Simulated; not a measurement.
**CH6FNOSi: single points with varied inputs**

Aim: run CH6FNOSi under a spread of inputs, and see what each costs and gives.

Method: the settings change from run to run; program: unnamed code, Gaussian basis.

**1. The relaxed structure**

The geometry comes from an earlier relaxation with PBE0-D4 in a triple-zeta def2 set; it is a stationary point, not always the lowest conformer.

11 atoms, charge 0, spin multiplicity 1.

Atoms are counted from 1 here; the program's logs count them from 0.

Bond lengths: N1–C2 1.448 Å, N1–H6 1.013 Å, N1–H7 1.010 Å, C2–O3 1.412 Å, C2–Si4 1.895 Å, C2–H8 1.102 Å, O3–H9 0.965 Å, Si4–F5 1.606 Å, Si4–H10 1.481 Å, Si4–H11 1.487 Å. Angles: C2–N1–H6 113.0°, C2–N1–H7 112.8°, H6–N1–H7 109.4°, N1–C2–O3 110.2°, N1–C2–Si4 113.2°, N1–C2–H8 106.5°, O3–C2–Si4 107.1°, O3–C2–H8 110.6°, Si4–C2–H8 109.3°, C2–O3–H9 106.1°, C2–Si4–F5 106.6°, C2–Si4–H10 114.2°, C2–Si4–H11 109.1°, F5–Si4–H10 108.2°, F5–Si4–H11 107.1°, H10–Si4–H11 111.2°.

**2. revPBE0/cc-pVTZ**

Set apart from the defaults: unrestricted orbitals, atoms shaken by 0.15 Å, density fitting with cc-pVTZ-jkfit, D3(BJ) dispersion, high accuracy.

File in.yaml:

```yaml
crystal:
  periodic: [false, false, false]
  atoms:
    - {symbol: N, position_ang: [-0.433270, 1.153670, 0.305318]}
    - {symbol: C, position_ang: [-0.281492, 0.009218, -0.318574]}
    - {symbol: O, position_ang: [0.566422, -0.278624, -1.447602]}
    - {symbol: Si, position_ang: [-0.133930, -1.171308, 0.756259]}
    - {symbol: F, position_ang: [1.130783, -0.348053, 1.743177]}
    - {symbol: H, position_ang: [0.544580, 1.944391, 0.478586]}
    - {symbol: H, position_ang: [-1.218223, 1.844801, 0.036188]}
    - {symbol: H, position_ang: [-1.226213, -0.114803, -0.759882]}
    - {symbol: H, position_ang: [0.560425, 0.442633, -2.071234]}
    - {symbol: H, position_ang: [0.875418, -2.605190, 0.465096]}
    - {symbol: H, position_ang: [-0.802782, -0.974376, 1.944124]}
basis:
  gaussian: {orbitals: cc-pVTZ, fitting: {mean_field: cc-pVTZ-jkfit}}
magnetization: {spin_polarized: true, initial_magnetization: 0}
hamiltonian: {xc: {name: revPBE0}, dispersion: d3bj}
accuracy: high
```

The run is started by

```sh
> dft run in.yaml --threads 4 --pin off --events-out ev --progress --plain --max-ram 10444MiB
```

Log:

```text
Functional definition: revPBE0
  name "revPBE0"
  cite "Zhang & Yang, Phys. Rev. Lett. 80, 890 (1998) doi:10.1103/PhysRevLett.80.890"
  cite "Adamo & Barone, J. Chem. Phys. 110, 6158 (1999) doi:10.1063/1.478522"
  cite "Perdew, Burke & Ernzerhof, Phys. Rev. Lett. 77, 3865 (1996) doi:10.1103/PhysRevLett.77.3865"
  parameter a = 0.25
  parameter kappa = 1.245
  parameter beta = 0.06672455060314922
  exchange = (1 - a)*pbe_x(kappa = kappa, mu = beta*pi^2/3) + a*exact_x
  correlation = pbe_c(beta = beta)
617 factors; integrals over basis functions are off by at most 8.4e-1 eV
mean field evaluation 1: about -15251.4531 eV, gradient 4.9e1 eV
mean field evaluation 2: about -15237.8378 eV, gradient 7.7e1 eV
mean field evaluation 4: about -15260.3606 eV, gradient 4.5e0 eV
mean field evaluation 8: about -15260.4263 eV, gradient 8.0e-2 eV
mean field evaluation 16: about -15260.4263 eV, gradient 5.4e-6 eV
mean field -15260.42630174 eV, -560.8103227003 hartree, gradient 5.8e-8 eV, S^2 0.000000; 0 other end points of the search recorded, 0 dependent functions left out
reference -15260.42630557 eV, -560.8103228414 hartree; 25, 25 occupied and 213, 213 virtual orbitals, 617 factors
Total energy: -15260.91311325 eV, -560.8282126934 hartree
```

It took 5.5 s on 4 threads of Intel Xeon at 2.80GHz, shared host; peak memory 0.59 GiB.

⟨S²⟩ 0.000.

**3. r2SCANh/def2-mTZVP**

Set apart from the defaults: coordinates scaled by 1.25, D3(BJ) with three-body dispersion.

File in.yaml:

```yaml
crystal:
  periodic: [false, false, false]
  atoms:
    - {symbol: N, position_ang: [-0.300509, 1.803656, -0.261473]}
    - {symbol: C, position_ang: [-0.348901, 0.046057, -0.690235]}
    - {symbol: O, position_ang: [0.773949, -0.289068, -2.010609]}
    - {symbol: Si, position_ang: [0.251193, -1.371116, 1.110284]}
    - {symbol: F, position_ang: [1.780431, -0.479847, 2.058677]}
    - {symbol: H, position_ang: [0.630146, 2.090948, 0.546759]}
    - {symbol: H, position_ang: [-1.399017, 2.225003, 0.196070]}
    - {symbol: H, position_ang: [-1.643410, -0.228220, -1.072985]}
    - {symbol: H, position_ang: [0.701500, 0.654018, -2.759212]}
    - {symbol: H, position_ang: [0.798604, -3.063364, 0.594918]}
    - {symbol: H, position_ang: [-1.162237, -1.459316, 2.313554]}
basis:
  gaussian: {orbitals: def2-mTZVP}
hamiltonian: {xc: {name: r2SCANh}, dispersion: d3bjatm}
output: {forces: true}
```

The command is unchanged.

Log:

```text
Functional definition: r2SCANh
  name "r2SCANh"
  cite "Bursch, Neugebauer, Ehlert & Grimme, J. Chem. Phys. 156, 134105 (2022) doi:10.1063/5.0086040"
  cite "Furness, Kaplan, Ning, Perdew & Sun, J. Phys. Chem. Lett. 11, 8208 (2020) doi:10.1021/acs.jpclett.0c02405"
  cite "Furness, Kaplan, Ning, Perdew & Sun, J. Phys. Chem. Lett. 11, 9248 (2020) doi:10.1021/acs.jpclett.0c03077"
  parent r2scan
  parameter a = 0.1
  parameter k0 = 0.174
  parameter k1 = 0.065
  parameter a1 = 4.9479
  exchange = (1 - a)*r2scan_x(k0 = k0, k1 = k1, a1 = a1) + a*exact_x
  correlation = r2scan_c
1085 factors; integrals over basis functions are off by at most 1.0e-3 eV
mean field evaluation 1: about -15245.0566 eV, gradient 7.3e1 eV
mean field evaluation 2: about -15103.1597 eV, gradient 2.1e2 eV
mean field evaluation 4: about -15253.9907 eV, gradient 2.5e1 eV
mean field evaluation 8: about -15255.2901 eV, gradient 1.4e0 eV
mean field evaluation 16: about -15255.3430 eV, gradient 4.4e-4 eV
mean field -15255.34297644 eV, -560.6235139412 hartree, gradient 2.6e-5 eV, S^2 0.000000; 0 other end points of the search recorded, 0 dependent functions left out
the calculation of the forces begins
reference -15255.34298880 eV, -560.6235143954 hartree; 25, 25 occupied and 96, 96 virtual orbitals, 1085 factors
Total energy: -15255.41211052 eV, -560.6260545720 hartree
Atom 0 at    -0.300509     1.803656    -0.261473 Å, force    -0.301085    -0.852458     2.234025 eV/Å
Atom 1 at    -0.348901     0.046057    -0.690235 Å, force    -0.489709     1.118461    -0.549556 eV/Å
Atom 2 at     0.773949    -0.289068    -2.010609 Å, force    -3.165503     4.851528     0.341639 eV/Å
Atom 3 at     0.251193    -1.371116     1.110284 Å, force     1.332081     0.849204     0.640963 eV/Å
Atom 4 at     1.780431    -0.479847     2.058677 Å, force    -3.661825    -2.078917    -2.231434 eV/Å
Atom 5 at     0.630146     2.090948     0.546759 Å, force    -3.947328    -1.687628    -2.859541 eV/Å
Atom 6 at    -1.399017     2.225003     0.196070 Å, force     4.391660    -2.230794    -1.337010 eV/Å
Atom 7 at    -1.643410    -0.228220    -1.072985 Å, force     4.243917     0.957068     1.047138 eV/Å
Atom 8 at     0.701500     0.654018    -2.759212 Å, force    -0.007113    -4.065341     3.783791 eV/Å
Atom 9 at     0.798604    -3.063364     0.594918 Å, force    -0.833465     2.908033     0.926915 eV/Å
Atom 10 at    -1.162237    -1.459316     2.313554 Å, force     2.438371     0.230844    -1.996931 eV/Å
Dipole moment:    -0.762759     0.040705    -0.061164 e Å
```

Run time: 2.1 s. Hardware: 4 threads of Intel Xeon at 2.80GHz, shared host.

Largest force 5.803 eV/Å, dipole 3.68 D.

**4. CCSD(T)/def2-mTZVPP**

Set apart from the defaults: charge +1, multiplicity 2, finite nuclei.

File in.yaml:

```yaml
crystal:
  periodic: [false, false, false]
  atoms:
    - {symbol: N, position_ang: [-0.240407, 1.442925, -0.209178]}
    - {symbol: C, position_ang: [-0.279121, 0.036846, -0.552188]}
    - {symbol: O, position_ang: [0.619159, -0.231255, -1.608487]}
    - {symbol: Si, position_ang: [0.200955, -1.096893, 0.888227]}
    - {symbol: F, position_ang: [1.424345, -0.383878, 1.646941]}
    - {symbol: H, position_ang: [0.504117, 1.672759, 0.437407]}
    - {symbol: H, position_ang: [-1.119213, 1.780002, 0.156856]}
    - {symbol: H, position_ang: [-1.314728, -0.182576, -0.858388]}
    - {symbol: H, position_ang: [0.561200, 0.523214, -2.207369]}
    - {symbol: H, position_ang: [0.638883, -2.450691, 0.475934]}
    - {symbol: H, position_ang: [-0.929790, -1.167453, 1.850844]}
basis:
  gaussian: {orbitals: def2-mTZVPP, nuclear_model: gaussian}
total_charge: 1
magnetization: {spin_polarized: true, initial_magnetization: 1}
hamiltonian: {xc: {name: HF}}
correlation: {method: ccsd_t}
```

Same command.

Log:

```text
Functional definition: HF
  name "HF"
  cite "Fock, Z. Phys. 61, 126 (1930) doi:10.1007/BF01340294"
  parent pbe
  exchange = exact_x
  correlation = 0
1354 factors; integrals over basis functions are off by at most 1.2e-3 eV
mean field evaluation 1: about -15200.6951 eV, gradient 4.3e1 eV
mean field evaluation 2: about -15200.7230 eV, gradient 4.3e1 eV
mean field evaluation 4: about -15207.4758 eV, gradient 3.7e0 eV
mean field evaluation 8: about -15208.0506 eV, gradient 1.2e0 eV
mean field evaluation 16: about -15208.1544 eV, gradient 8.3e-4 eV
mean field evaluation 32: about -15195.6594 eV, gradient 4.8e1 eV
mean field evaluation 64: about -15207.2674 eV, gradient 4.7e-2 eV
mean field evaluation 96: about -15198.6834 eV, gradient 4.1e1 eV
mean field evaluation 128: about -15206.1746 eV, gradient 3.5e-3 eV
mean field -15208.15437881 eV, -558.8893649641 hartree, gradient 3.8e-6 eV, S^2 0.765973; 5 other end points of the search recorded, 0 dependent functions left out
determinant -15208.15437881 eV, -558.8893649641 hartree, with singles and doubles -15231.67827020 eV, -559.7538520276 hartree
determinant -15207.26750359 eV, -558.8567729007 hartree, with singles and doubles -15230.96395220 eV, -559.7276013254 hartree
determinant -15207.17651023 eV, -558.8534289566 hartree, with singles and doubles -15231.52366872 eV, -559.7481705280 hartree
determinant -15206.17456442 eV, -558.8166081271 hartree, with singles and doubles -15230.22925048 eV, -559.7006015351 hartree
determinant -15208.15437881 eV, -558.8893649641 hartree, with singles and doubles -15231.70722319 eV, -559.7549160302 hartree
determinant -15207.17651023 eV, -558.8534289566 hartree, with singles and doubles -15231.60252318 eV, -559.7510683758 hartree
9 core orbitals not correlated: weight in the atoms' cores, before any rotation towards them, 1.000 or more for the frozen orbitals, at most 0.000 for the correlated occupied ones
reference -15208.15437881 eV, -558.8893649641 hartree; 16, 15 occupied and 123, 124 virtual orbitals, 1354 factors
second order -22.25602422 eV of doubles, -0.00000000 eV of singles
cycle   1  -23.55284739 eV  change   -3.0e-6 eV  update   3.0e-6
perturbative correction -0.79182120 eV, -0.0290988925 hartree
Total energy: -15232.49904741 eV, -559.7840150336 hartree
```

Run time: 1.9 min. Hardware: 4 threads of Intel Xeon at 2.80GHz, shared host; peak memory 3 GiB.

⟨S²⟩ 0.766, T1 0.044.

**5. PBE/pcseg-2**

Options: charge -1, multiplicity 2.

Edit in.yaml of step 4 so:

```diff
@@ -15,6 +15,6 @@
 basis:
-  gaussian: {orbitals: def2-mTZVPP, nuclear_model: gaussian}
-total_charge: 1
+  gaussian: {orbitals: pcseg-2}
+total_charge: -1
 magnetization: {spin_polarized: true, initial_magnetization: 1}
-hamiltonian: {xc: {name: HF}}
-correlation: {method: ccsd_t}
+hamiltonian: {xc: {name: PBE}}
+output: {forces: true}
```

Same command.

Log:

```text
Functional definition: PBE
  name "PBE"
  cite "Perdew, Burke & Ernzerhof, Phys. Rev. Lett. 77, 3865 (1996) doi:10.1103/PhysRevLett.77.3865"
  parent pbe
  parameter kappa = 0.804
  parameter beta = 0.06672455060314922
  exchange = pbe_x(kappa = kappa, mu = beta*pi^2/3)
  correlation = pbe_c(beta = beta)
1191 factors; their error is unknown
mean field evaluation 1: about -15251.6554 eV, gradient 3.8e1 eV
mean field evaluation 2: about -15232.0079 eV, gradient 7.3e1 eV
mean field evaluation 4: about -15257.3820 eV, gradient 1.0e1 eV
mean field evaluation 8: about -15258.1713 eV, gradient 1.6e-1 eV
mean field evaluation 16: about -15258.1028 eV, gradient 1.7e-3 eV
mean field evaluation 32: about -15256.5775 eV, gradient 4.2e0 eV
mean field -15258.10280705 eV, -560.7249358457 hartree, gradient 1.6e-5 eV, S^2 0.751028; 4 other end points of the search recorded, 0 dependent functions left out
the calculation of the forces begins
reference -15258.10285932 eV, -560.7249377663 hartree; 26, 25 occupied and 212, 213 virtual orbitals, 1191 factors
Total energy: -15258.10285932 eV, -560.7249377663 hartree
Atom 0 at    -0.240407     1.442925    -0.209178 Å, force     0.129581     0.116855    -0.844545 eV/Å
Atom 1 at    -0.279121     0.036846    -0.552188 Å, force    -0.006812    -0.201011     0.666123 eV/Å
Atom 2 at     0.619159    -0.231255    -1.608487 Å, force     0.660652    -0.900854    -0.347430 eV/Å
Atom 3 at     0.200955    -1.096893     0.888227 Å, force    -0.943426    -0.281842    -0.667798 eV/Å
Atom 4 at     1.424345    -0.383878     1.646941 Å, force     1.078954     0.381517     0.785873 eV/Å
Atom 5 at     0.504117     1.672759     0.437407 Å, force     0.420092     0.077479     0.499137 eV/Å
Atom 6 at    -1.119213     1.780002     0.156856 Å, force    -0.778294     0.349582     0.319023 eV/Å
Atom 7 at    -1.314728    -0.182576    -0.858388 Å, force    -0.411340     0.081530    -0.146916 eV/Å
Atom 8 at     0.561200     0.523214    -2.207369 Å, force    -0.155296     0.695389    -0.500633 eV/Å
Atom 9 at     0.638883    -2.450691     0.475934 Å, force     0.214511    -0.319064    -0.029881 eV/Å
Atom 10 at    -0.929790    -1.167453     1.850844 Å, force    -0.208621     0.000420     0.267048 eV/Å
Dipole moment:    -0.060123    -0.261683    -0.072223 e Å
```

Run time: 6.5 s. Hardware: 4 threads of Intel Xeon at 2.80GHz, shared host; peak memory 0.72 GiB.

Largest force 1.388 eV/Å, ⟨S²⟩ 0.751.

**6. wPBEh/6-31G***

This run has atoms shaken by 0.15 Å, relativity set to none.

File in.yaml:

```yaml
crystal:
  periodic: [false, false, false]
  atoms:
    - {symbol: N, position_ang: [-0.104307, 1.422975, -0.383727]}
    - {symbol: C, position_ang: [-0.247029, -0.157010, -0.556945]}
    - {symbol: O, position_ang: [0.668214, -0.353233, -1.436111]}
    - {symbol: Si, position_ang: [0.171074, -1.057378, 0.921120]}
    - {symbol: F, position_ang: [1.654877, -0.283047, 1.736494]}
    - {symbol: H, position_ang: [0.530416, 1.785583, 0.719027]}
    - {symbol: H, position_ang: [-1.184022, 1.822373, 0.100690]}
    - {symbol: H, position_ang: [-1.290873, -0.125281, -0.952144]}
    - {symbol: H, position_ang: [0.583448, 0.290294, -2.194078]}
    - {symbol: H, position_ang: [0.742664, -2.357673, 0.618885]}
    - {symbol: H, position_ang: [-0.943486, -0.868937, 1.879124]}
basis:
  gaussian: {orbitals: "6-31G*"}
hamiltonian: {xc: {name: wPBEh}, pseudopotentials: {relativity: none}}
```

Launched as before.

Log:

```text
Functional definition: wPBEh
  name "wPBEh"
  cite "Heyd, Scuseria & Ernzerhof, J. Chem. Phys. 118, 8207 (2003) doi:10.1063/1.1564060"
  cite "Krukau, Vydrov, Izmaylov & Scuseria, J. Chem. Phys. 125, 224106 (2006) doi:10.1063/1.2404663"
  cite "Heyd & Scuseria, J. Chem. Phys. 120, 7274 (2004) doi:10.1063/1.1668634"
  cite "Ernzerhof & Perdew, J. Chem. Phys. 109, 3313 (1998) doi:10.1063/1.476928"
  cite "Perdew, Burke & Ernzerhof, Phys. Rev. Lett. 77, 3865 (1996) doi:10.1103/PhysRevLett.77.3865"
  parent pbe
  parameter a = 0.25
  parameter omega = 0.11/bohr
  exchange = wpbe_x - a*pbe_x_sr(omega) + a*exact_x_sr(omega)
  correlation = pbe_c
891 factors; integrals over basis functions are off by at most 7.7e-4 eV
119 factors; integrals over basis functions are off by at most 3.4e-7 eV
mean field evaluation 1: about -15246.2493 eV, gradient 5.9e1 eV
mean field evaluation 2: about -15232.8116 eV, gradient 9.9e1 eV
mean field evaluation 4: about -15252.7429 eV, gradient 5.9e0 eV
mean field evaluation 8: about -15253.0928 eV, gradient 5.5e-1 eV
mean field evaluation 16: about -15253.0933 eV, gradient 6.7e-5 eV
mean field -15253.09331165 eV, -560.5408402853 hartree, gradient 2.0e-5 eV, S^2 0.000000; 0 other end points of the search recorded, 0 dependent functions left out
reference -15253.09334453 eV, -560.5408414934 hartree; 25, 25 occupied and 66, 66 virtual orbitals, 891 factors
Total energy: -15253.09334453 eV, -560.5408414934 hartree
```

Run time: 0.95 s. Hardware: 4 threads of Intel Xeon at 2.80GHz, shared host.

**7. PBE0/aug-cc-pVTZ**

Options: atoms shaken by 0.08 Å, the search for lower states set to light.

File in.yaml:

```yaml
crystal:
  periodic: [false, false, false]
  atoms:
    - {symbol: N, position_ang: [-0.360779, 1.556766, -0.037690]}
    - {symbol: C, position_ang: [-0.319889, 0.155930, -0.489659]}
    - {symbol: O, position_ang: [0.440784, -0.259912, -1.694669]}
    - {symbol: Si, position_ang: [0.141826, -0.887836, 0.822929]}
    - {symbol: F, position_ang: [1.447056, -0.307231, 1.525522]}
    - {symbol: H, position_ang: [0.521728, 1.753755, 0.389852]}
    - {symbol: H, position_ang: [-1.193984, 1.851000, 0.160018]}
    - {symbol: H, position_ang: [-1.244491, -0.079087, -0.836136]}
    - {symbol: H, position_ang: [0.459599, 0.552954, -2.183227]}
    - {symbol: H, position_ang: [0.686900, -2.568416, 0.434173]}
    - {symbol: H, position_ang: [-0.954195, -1.273637, 1.808230]}
basis:
  gaussian: {orbitals: aug-cc-pVTZ}
hamiltonian: {xc: {name: PBE0}}
scf: {lower_state_search: light}
output: {forces: true}
```

The command is unchanged.

Log:

```text
Functional definition: PBE0
  name "PBE0"
  cite "Adamo & Barone, J. Chem. Phys. 110, 6158 (1999) doi:10.1063/1.478522"
  cite "Perdew, Burke & Ernzerhof, Phys. Rev. Lett. 77, 3865 (1996) doi:10.1103/PhysRevLett.77.3865"
  parent pbe
  parameter a = 0.25
  parameter kappa = 0.804
  parameter beta = 0.06672455060314922
  exchange = (1 - a)*pbe_x(kappa = kappa, mu = beta*pi^2/3) + a*exact_x
  correlation = pbe_c(beta = beta)
1570 factors; their error is unknown
mean field evaluation 1: about -15249.1708 eV, gradient 7.0e1 eV
mean field evaluation 2: about -15240.7293 eV, gradient 9.5e1 eV
mean field evaluation 4: about -15257.7483 eV, gradient 3.8e0 eV
mean field evaluation 8: about -15257.7775 eV, gradient 1.1e-1 eV
mean field evaluation 16: about -15257.8065 eV, gradient 3.4e-4 eV
mean field -15257.80649394 eV, -560.7140465397 hartree, gradient 3.1e-5 eV, S^2 0.000000; 0 other end points of the search recorded, 0 dependent functions left out
the calculation of the forces begins
reference -15257.80654490 eV, -560.7140484124 hartree; 25, 25 occupied and 347, 347 virtual orbitals, 1570 factors
Total energy: -15257.80654490 eV, -560.7140484124 hartree
Atom 0 at    -0.360779     1.556766    -0.037690 Å, force     6.920739    -4.421277    -3.412211 eV/Å
Atom 1 at    -0.319889     0.155930    -0.489659 Å, force     0.838128     1.903130    -2.163408 eV/Å
Atom 2 at     0.440784    -0.259912    -1.694669 Å, force     0.169106     1.112918     1.444545 eV/Å
Atom 3 at     0.141826    -0.887836     0.822929 Å, force     1.343703    -6.445212     2.160861 eV/Å
Atom 4 at     1.447056    -0.307231     1.525522 Å, force     0.331378     0.657082     0.474798 eV/Å
Atom 5 at     0.521728     1.753755     0.389852 Å, force    -0.500999     1.080457     0.796822 eV/Å
Atom 6 at    -1.193984     1.851000     0.160018 Å, force    -5.357631     2.586659     1.817670 eV/Å
Atom 7 at    -1.244491    -0.079087    -0.836136 Å, force    -3.411891    -0.562643    -0.263475 eV/Å
Atom 8 at     0.459599     0.552954    -2.183227 Å, force     0.230511     0.534476    -0.868321 eV/Å
Atom 9 at     0.686900    -2.568416     0.434173 Å, force    -0.893292     2.740978     0.270683 eV/Å
Atom 10 at    -0.954195    -1.273637     1.808230 Å, force     0.330246     0.813431    -0.257965 eV/Å
Dipole moment:    -0.491670     0.568963    -0.021840 e Å
```

It took 7.5 s on 4 threads of Intel Xeon at 2.80GHz, shared host; peak memory 1.6 GiB.

Largest force 8.893 eV/Å, dipole 3.61 D.

**8. B3LYP/cc-pVDZ**

Options: D4 dispersion, relativity set to scalar.

File in.yaml:

```yaml
crystal:
  periodic: [false, false, false]
  atoms:
    - {symbol: N, position_ang: [-0.240407, 1.442925, -0.209178]}
    - {symbol: C, position_ang: [-0.279121, 0.036846, -0.552188]}
    - {symbol: O, position_ang: [0.619159, -0.231255, -1.608487]}
    - {symbol: Si, position_ang: [0.200955, -1.096893, 0.888227]}
    - {symbol: F, position_ang: [1.424345, -0.383878, 1.646941]}
    - {symbol: H, position_ang: [0.504117, 1.672759, 0.437407]}
    - {symbol: H, position_ang: [-1.119213, 1.780002, 0.156856]}
    - {symbol: H, position_ang: [-1.314728, -0.182576, -0.858388]}
    - {symbol: H, position_ang: [0.561200, 0.523214, -2.207369]}
    - {symbol: H, position_ang: [0.638883, -2.450691, 0.475934]}
    - {symbol: H, position_ang: [-0.929790, -1.167453, 1.850844]}
basis:
  gaussian: {orbitals: cc-pVDZ}
hamiltonian: {xc: {name: B3LYP}, dispersion: d4, pseudopotentials: {relativity: scalar}}
```

Launched as before.

Log:

```text
Functional definition: B3LYP
  name "B3LYP"
  cite "Stephens, Devlin, Chabalowski & Frisch, J. Phys. Chem. 98, 11623 (1994) doi:10.1021/j100096a001"
  cite "Becke, Phys. Rev. A 38, 3098 (1988) doi:10.1103/PhysRevA.38.3098"
  cite "Lee, Yang & Parr, Phys. Rev. B 37, 785 (1988) doi:10.1103/PhysRevB.37.785"
  cite "Vosko, Wilk & Nusair, Can. J. Phys. 58, 1200 (1980) doi:10.1139/p80-159"
  parameter a0 = 0.2
  parameter ax = 0.72
  parameter ac = 0.81
  exchange = (1 - a0 - ax)*slater_x + ax*b88_x + a0*exact_x
  correlation = (1 - ac)*vwn_rpa_c + ac*lyp_c
1269 factors; their error is unknown
mean field evaluation 1: about -15279.9062 eV, gradient 6.3e1 eV
mean field evaluation 2: about -15271.5520 eV, gradient 9.1e1 eV
mean field evaluation 4: about -15287.2788 eV, gradient 2.9e0 eV
mean field evaluation 8: about -15287.2966 eV, gradient 6.2e-2 eV
mean field evaluation 16: about -15287.3280 eV, gradient 1.5e-5 eV
mean field -15287.32800610 eV, -561.7989421011 hartree, gradient 1.5e-5 eV, S^2 0.000000; 0 other end points of the search recorded, 0 dependent functions left out
reference -15287.32825861 eV, -561.7989513808 hartree; 25, 25 occupied and 79, 79 virtual orbitals, 1269 factors
Total energy: -15287.66302890 eV, -561.8112539619 hartree
Relativity: scalar
```

Run time: 0.85 s. Hardware: 4 threads of Intel Xeon at 2.80GHz, shared host.

[end of part 1 of 2]
